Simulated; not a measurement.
# C3H4ClFSi: a spread of methods and bases, part 2 of 2

Gaussian basis; the settings change from run to run.

## 7. PBE/6-31++G**

This run has coordinates scaled by 0.92, D4 dispersion.

File in.yaml:

```yaml
crystal:
  periodic: [false, false, false]
  atoms:
    - {symbol: C, position_ang: [-2.219105, -0.828032, 0.467162]}
    - {symbol: C, position_ang: [-1.337071, -0.217810, 0.185802]}
    - {symbol: Si, position_ang: [0.023823, 0.659629, -0.216395]}
    - {symbol: C, position_ang: [1.441400, -0.260816, -0.138004]}
    - {symbol: F, position_ang: [-0.157965, 1.173200, -1.573962]}
    - {symbol: Cl, position_ang: [0.131484, 2.144545, 0.927731]}
    - {symbol: H, position_ang: [-3.003630, -1.362449, 0.714960]}
    - {symbol: H, position_ang: [2.237692, 0.298762, -0.387144]}
    - {symbol: H, position_ang: [1.576776, -0.613862, 0.792640]}
    - {symbol: H, position_ang: [1.383048, -1.040178, -0.770120]}
basis:
  gaussian: {orbitals: "6-31++G**"}
hamiltonian: {xc: {name: PBE}, dispersion: d4}
```

The run is started by

```bash
dft run in.yaml --threads 4 --pin off --events-out ev --progress --plain --max-ram 10444MiB
```

The program printed:

```text
Functional definition: PBE
  name "PBE"
  cite "Perdew, Burke & Ernzerhof, Phys. Rev. Lett. 77, 3865 (1996) doi:10.1103/PhysRevLett.77.3865"
  parent pbe
  parameter kappa = 0.804
  parameter beta = 0.06672455060314922
  exchange = pbe_x(kappa = kappa, mu = beta*pi^2/3)
  correlation = pbe_c(beta = beta)
1443 factors; their error is unknown
mean field evaluation 1: about -26255.0854 eV, gradient 9.3e1 eV
mean field evaluation 2: about -26229.3333 eV, gradient 1.3e2 eV
mean field evaluation 4: about -26273.8745 eV, gradient 2.4e1 eV
mean field evaluation 8: about -26275.1931 eV, gradient 1.1e-1 eV
mean field evaluation 16: about -26275.1342 eV, gradient 3.2e-4 eV
mean field -26275.13422316 eV, -965.5933727756 hartree, gradient 7.0e-5 eV, S^2 0.000000; 0 other end points of the search recorded, 0 dependent functions left out
reference -26275.13431496 eV, -965.5933761492 hartree; 31, 31 occupied and 115, 115 virtual orbitals, 1443 factors
Total energy: -26275.41508370 eV, -965.6036942098 hartree
```

Run time: 1.6 s. Hardware: 4 threads of Arm Neoverse V1, shared host.

## 8. wB97/x2c-TZVPPall

This run has charge +1, multiplicity 2.

File in.yaml:

```yaml
crystal:
  periodic: [false, false, false]
  atoms:
    - {symbol: C, position_ang: [-2.412071, -0.900035, 0.507784]}
    - {symbol: C, position_ang: [-1.453338, -0.236750, 0.201958]}
    - {symbol: Si, position_ang: [0.025895, 0.716988, -0.235212]}
    - {symbol: C, position_ang: [1.566739, -0.283496, -0.150004]}
    - {symbol: F, position_ang: [-0.171701, 1.275218, -1.710829]}
    - {symbol: Cl, position_ang: [0.142917, 2.331027, 1.008404]}
    - {symbol: H, position_ang: [-3.264815, -1.480923, 0.777131]}
    - {symbol: H, position_ang: [2.432274, 0.324741, -0.420808]}
    - {symbol: H, position_ang: [1.713887, -0.667242, 0.861566]}
    - {symbol: H, position_ang: [1.503313, -1.130628, -0.837087]}
basis:
  gaussian: {orbitals: x2c-TZVPPall}
total_charge: 1
magnetization: {spin_polarized: true, initial_magnetization: 1}
hamiltonian: {xc: {name: wB97}}
output: {forces: true}
```

Same command.

The program printed, shortened:

```text
Functional definition: wB97
  name "wB97"
  cite "Chai & Head-Gordon, J. Chem. Phys. 128, 084106 (2008) doi:10.1063/1.2834918"
  cite "Becke, J. Chem. Phys. 107, 8554 (1997) doi:10.1063/1.475007"
[...]
  # The coefficients of nought are those of the uniform gas.
[...]
      + integral(e_c_pw_opposite_spin*poly(b97_u_opposite, 1, cos1, cos2, cos3, cos4))
1531 factors; their error is unknown
423 factors; integrals over basis functions are off by at most 2.8e-5 eV
[...]
mean field -26345.37834632 eV, -968.1747966885 hartree, gradient 1.8e-7 eV, S^2 0.754048; 4 other end points of the search recorded, 0 dependent functions left out
[...]
reference -26345.37833588 eV, -968.1747963048 hartree; 31, 30 occupied and 233, 234 virtual orbitals, 1531 factors
Total energy: -26345.37833588 eV, -968.1747963048 hartree
Relativity: scalar
Atom 0 at    -2.412071    -0.900035     0.507784 Å, force    -3.097936    -2.067510     1.009829 eV/Å
Atom 1 at    -1.453338    -0.236750     0.201958 Å, force     2.074472     1.674998    -0.612987 eV/Å
Atom 2 at     0.025895     0.716988    -0.235212 Å, force     3.027377     2.268691    -0.808157 eV/Å
Atom 3 at     1.566739    -0.283496    -0.150004 Å, force    -0.585547    -0.523998     0.188513 eV/Å
Atom 4 at    -0.171701     1.275218    -1.710829 Å, force    -0.448830    -0.378148     0.371619 eV/Å
Atom 5 at     0.142917     2.331027     1.008404 Å, force    -0.589169    -0.816446    -0.226138 eV/Å
Atom 6 at    -3.264815    -1.480923     0.777131 Å, force    -0.402156    -0.291618     0.124089 eV/Å
Atom 7 at     2.432274     0.324741    -0.420808 Å, force    -0.166430     0.174106    -0.048614 eV/Å
Atom 8 at     1.713887    -0.667242     0.861566 Å, force     0.070389    -0.022128     0.009995 eV/Å
Atom 9 at     1.503313    -1.130628    -0.837087 Å, force     0.117829    -0.017947    -0.008149 eV/Å
Dipole moment:    -1.077071    -1.409111     0.435241 e Å
```

Run time: 67 s. Hardware: 4 threads of Arm Neoverse V1, shared host; peak memory 1.3 GiB.

Largest force 3.868 eV/Å, ⟨S²⟩ 0.754.

## 9. SPW92/cc-pVDZ

This run has charge +1, multiplicity 2, restricted open-shell orbitals, atoms shaken by 0.03 Å, density fitting with cc-pVTZ-jkfit.

File in.yaml:

```yaml
crystal:
  periodic: [false, false, false]
  atoms:
    - {symbol: C, position_ang: [-2.372081, -0.900918, 0.479863]}
    - {symbol: C, position_ang: [-1.494072, -0.241912, 0.207844]}
    - {symbol: Si, position_ang: [0.054437, 0.722100, -0.213235]}
    - {symbol: C, position_ang: [1.549463, -0.286488, -0.153364]}
    - {symbol: F, position_ang: [-0.160879, 1.287622, -1.742208]}
    - {symbol: Cl, position_ang: [0.193824, 2.325854, 1.029035]}
    - {symbol: H, position_ang: [-3.228002, -1.469320, 0.782465]}
    - {symbol: H, position_ang: [2.485826, 0.353068, -0.423665]}
    - {symbol: H, position_ang: [1.756982, -0.667004, 0.862108]}
    - {symbol: H, position_ang: [1.497068, -1.120656, -0.814159]}
basis:
  gaussian: {orbitals: cc-pVDZ, fitting: {mean_field: cc-pVTZ-jkfit}}
total_charge: 1
magnetization: {spin_polarized: false, initial_magnetization: 1}
hamiltonian: {xc: {name: SPW92}}
```

The command is unchanged.

The program printed, shortened:

```text
Functional definition: SPW92
  name "SPW92"
  cite "Dirac, Proc. Camb. Phil. Soc. 26, 376 (1930) doi:10.1017/S0305004100016108"
  cite "Slater, Phys. Rev. 81, 385 (1951) doi:10.1103/PhysRev.81.385"
  cite "Perdew & Wang, Phys. Rev. B 45, 13244 (1992) doi:10.1103/PhysRevB.45.13244"
[...]
678 factors; integrals over basis functions are off by at most 1.6e-1 eV
[...]
mean field -26164.47878931 eV, -961.5268605866 hartree, gradient 5.1e-6 eV, S^2 0.750000; 22 other end points of the search recorded, 0 dependent functions left out
reference -26164.47882382 eV, -961.5268618546 hartree; 31, 30 occupied and 81, 82 virtual orbitals, 678 factors
Total energy: -26164.47882382 eV, -961.5268618546 hartree
```

It took 7.5 s on 4 threads of Arm Neoverse V1, shared host.

## 10. RPBE/def2-TZVPP

Set apart from the defaults: unrestricted orbitals, D3(BJ) with three-body dispersion.

File in.yaml:

```yaml
crystal:
  periodic: [false, false, false]
  atoms:
    - {symbol: C, position_ang: [-2.412071, -0.900035, 0.507784]}
    - {symbol: C, position_ang: [-1.453338, -0.236750, 0.201958]}
    - {symbol: Si, position_ang: [0.025895, 0.716988, -0.235212]}
    - {symbol: C, position_ang: [1.566739, -0.283496, -0.150004]}
    - {symbol: F, position_ang: [-0.171701, 1.275218, -1.710829]}
    - {symbol: Cl, position_ang: [0.142917, 2.331027, 1.008404]}
    - {symbol: H, position_ang: [-3.264815, -1.480923, 0.777131]}
    - {symbol: H, position_ang: [2.432274, 0.324741, -0.420808]}
    - {symbol: H, position_ang: [1.713887, -0.667242, 0.861566]}
    - {symbol: H, position_ang: [1.503313, -1.130628, -0.837087]}
basis:
  gaussian: {orbitals: def2-TZVPP}
magnetization: {spin_polarized: true, initial_magnetization: 0}
hamiltonian: {xc: {name: RPBE}, dispersion: d3bjatm}
```

Same command.

The program printed:

```text
Functional definition: RPBE
  name "RPBE"
  cite "Hammer, Hansen & Nørskov, Phys. Rev. B 59, 7413 (1999) doi:10.1103/PhysRevB.59.7413"
  cite "Perdew, Burke & Ernzerhof, Phys. Rev. Lett. 77, 3865 (1996) doi:10.1103/PhysRevLett.77.3865"
  parameter kappa = 0.804
  parameter beta = 0.06672455060314922
  exchange = rpbe_x(kappa = kappa, mu = beta*pi^2/3)
  correlation = pbe_c(beta = beta)
1514 factors; their error is unknown
mean field evaluation 1: about -26281.7893 eV, gradient 5.8e1 eV
mean field evaluation 2: about -26263.4062 eV, gradient 8.1e1 eV
mean field evaluation 4: about -26296.0342 eV, gradient 9.4e0 eV
mean field evaluation 8: about -26296.4045 eV, gradient 7.7e-2 eV
mean field evaluation 16: about -26296.3687 eV, gradient 3.6e-4 eV
mean field -26296.36871154 eV, -966.3737258301 hartree, gradient 2.3e-5 eV, S^2 0.000000; 0 other end points of the search recorded, 0 dependent functions left out
reference -26296.36875576 eV, -966.3737274552 hartree; 31, 31 occupied and 233, 233 virtual orbitals, 1514 factors
Total energy: -26297.82752169 eV, -966.4273361143 hartree
```

It took 3.7 s on 4 threads of Arm Neoverse V1, shared host; peak memory 0.44 GiB.

⟨S²⟩ 0.000.

## 11. All runs side by side

| level | charge | multiplicity | geometry | functions | energy (eV) | time |
| --- | --- | --- | --- | --- | --- | --- |
| B97M-V/6-31++G** | 0 | 1 | shaken | 146 | -26288.430 | 8 s |
| B2PLYP/6-31G | 0 | 1 | relaxed | 70 | -26274.906 | 1.2 s |
| RPBE/pcseg-2 | 0 | 3 | relaxed | 244 | -26291.626 | 4.4 s |
| RPBE/def2-SVP | 0 | 1 | relaxed | 112 | -26334.046 | 1.2 s |
| rPW86-PBE/def2-TZVPD | 0 | 1 | shaken | 276 | -26326.202 | 8.5 s |
| PBE/6-31++G** | 0 | 1 | scaled | 146 | -26275.415 | 1.6 s |
| wB97/x2c-TZVPPall | 1 | 2 | relaxed | 264 | -26345.378 | 67 s |
| SPW92/cc-pVDZ | 1 | 2 | shaken | 112 | -26164.479 | 7.5 s |
| RPBE/def2-TZVPP | 0 | 1 | relaxed | 264 | -26297.828 | 3.7 s |

## 12. What came out

This closing draws on all 2 parts.

| quantity | value |
| --- | --- |
| runs | 9 |
| quickest | RPBE/def2-SVP, 1.2 s |
| slowest | wB97/x2c-TZVPPall, 67 s |
| spread of total energies, same state and geometry | 59.1 eV |

What this shows: wB97/x2c-TZVPPall took 56 times as long as RPBE/def2-SVP. The jobs differ in tasks and options as well as level. Total energies at one charge and spin differ by 59 eV between levels, so only differences within one level mean anything. Some of these runs are scalar-relativistic and others not, which shifts the totals of all-electron atoms past neon by several eV an atom and more; core potentials, where a basis has them, take the core out of the total altogether. At the PBE0-D4/def2-TZVP geometry and in the same state, the sound runs without point charges leave forces up to 2.03 eV/Å (RPBE/def2-SVP), against 6.2 eV/Å where the atoms were moved.
